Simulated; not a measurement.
Mg3Zn: convergence with smearing width

Mg3Zn:

```
Zn Mg
1.0
     0.00000    3.43371    3.43371
     3.43371    0.00000    3.43371
     3.43371    3.43371    0.00000
Zn Mg
1 3
Direct
  0.98973 0.00673 0.99164
  0.74594 0.76246 0.73935
  0.24648 0.25966 0.24595
  0.50153 0.48992 0.49687
```

The cell comes from a database or a generator and needn't be the stable form of this composition.

The cell isn't the ideal one: atoms moved at random, drawn with an rms of 0.05 Å.

* Program: an electronic-structure code
* Task: convergence study
* Functional: LDA
* Potentials or basis: built-in PAW
* Cutoff: 420 eV (not typed: the program's choice for these potentials)
* k mesh: 5 × 5 × 5
* Occupations: cold, width 0.3 eV
* Spin: no spin polarisation

These are the settings of the first run; the series varies smearing width, with any setting tied to it.

Hardware: 2 threads of Arm Neoverse V2, with other jobs on the host.

Question: The values tried are 0.3 eV, 0.2 eV, 0.15 eV, 0.1 eV, 0.05 eV, 0.025 eV, 0.01 eV, 0.005 eV, loosest first. From which on does the pressure stay within 0.1 GPa of the tightest run that finished?

Answer: From 0.2 eV on.

```
smearing width  energy less the tightest run, at zero smearing (meV/atom)  pressure (GPa)  largest force (eV/Å)  SCF cycles  CPU time (s)  peak memory (GiB)
        0.3 eV                                                       0.65           -3.01                 0.275           7            12               0.41
        0.2 eV                                                       1.07           -2.86                 0.277           7            12                0.4
       0.15 eV                                                       0.73           -2.85                 0.278           7            12               0.41
        0.1 eV                                                       0.41           -2.85                 0.278           7            12               0.41
       0.05 eV                                                       0.16           -2.85                 0.277           7            12               0.41
      0.025 eV                                                       0.06           -2.85                 0.278           7            12               0.41
       0.01 eV                                                       0.00           -2.85                 0.278           8            12               0.41
      0.005 eV                                                       0.00           -2.85                 0.278           7            11               0.41
```

Against the tightest run, the energy stays within 1 meV/atom from 0.15 eV on; the largest force stays within 0.005 eV/Å from 0.3 eV on. Narrower smearing needs a denser k mesh, so at a fixed mesh the narrowest width isn't the most accurate. The tightest run that finished is the yardstick and may itself not be fully converged.

Caveat, for the tightest run too: the PAW data sets come from PBE, with cores solved anew for the run's functional, which leaves a small shift of forces and pressure.
